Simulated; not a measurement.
# Am⁶⁸⁺ in [Ne] 3s1 3p6 3d9 4d1: an all-electron calculation

One table from this session's results is given with a row withheld; the runs are named, their logs left out.

The numbers are computed with a radial shooting solver on a logarithmic mesh, Libxc functionals (scalar-relativistic Kohn-Sham, exchange-only LDA, spin-polarised, spherical densities, point nucleus; open shells are filled with parallel spins first), except any that are marked as measured or tabulated.

**Starting point**

| Quantity | Value |
| --- | --- |
| element | americium (Z = 95) |
| charge | +68 |
| electrons | 27 |
| configuration | [Ne] 3s1 3p6 3d9 4d1 |

Outer shells as boxes (Hund's rule):

Am⁶⁸⁺
```
[Ne] core
3s [↑ ]
3p [↑↓][↑↓][↑↓]
3d [↑↓][↑↓][↑↓][↑↓][↑ ]
4d [↑ ][  ][  ][  ][  ]
```

Set-up of the first run:

Input:

```text
Z 95
configuration [Ne] 3s1 3p6 3d9 4d1 4s0 4p0
relativity scalar-relativistic
functional lda,
spin polarised
nucleus point
c 137.035999084
```

One of the session's tables, all rows but one given; the rest of the session is left out.

Sizes of the orbitals, from the radial functions (bohr): The rows 3s up and 3s down agree to the last digit and may rest on the same set-up.

| level | <r> | outermost maximum (interpolated) | 90 % within | nodes |
| --- | --- | --- | --- | --- |
| 1s up | 0.01299 | 0.00764 | 0.0241 | 0 |
| 1s down | 0.01299 | 0.00765 | 0.0241 | 0 |
| 2s up | 0.05438 | 0.0458 | 0.0850 | 1 |
| 2s down | 0.05437 | 0.0458 | 0.0850 | 1 |
| 2p up | 0.05110 | 0.0395 | 0.0836 | 0 |
| 2p down | 0.05109 | 0.0395 | 0.0836 | 0 |
| 3s up | 0.1373 | 0.128 | 0.201 | 2 |
| 3s down | 0.1373 | 0.128 | 0.201 | 2 |
| 3p up | 0.1409 | 0.131 | 0.210 | 1 |
| 3p down | 0.1409 | 0.131 | 0.210 | 1 |
| 3d up | 0.1272 | 0.107 | 0.195 | 0 |
| 3d down | 0.1272 | 0.107 | 0.195 | 0 |
| 4s up | 0.2671 | 0.266 | 0.377 | 3 |
| 4s down | ? | ? | ? | ? |
| 4p up | 0.2784 | 0.279 | 0.397 | 2 |
| 4p down | 0.2783 | 0.279 | 0.397 | 2 |
| 4d up | 0.2722 | 0.270 | 0.395 | 1 |
| 4d down | 0.2720 | 0.270 | 0.395 | 1 |

Q: Estimate the row for 4s down from the others.

**Answer.** <r>: 0.2670; outermost maximum (interpolated): 0.266; 90 % within: 0.377; nodes: 3. In the column «<r>» it lies between 3p down (0.1409) and 4s up (0.2671).

Caveats from the session: This is not the tabulated ground configuration, so its levels and sizes aren't those of the ground state, and no measured value stands beside it.

Cost: the run behind this took 0.16 s on one thread (processor not recorded).
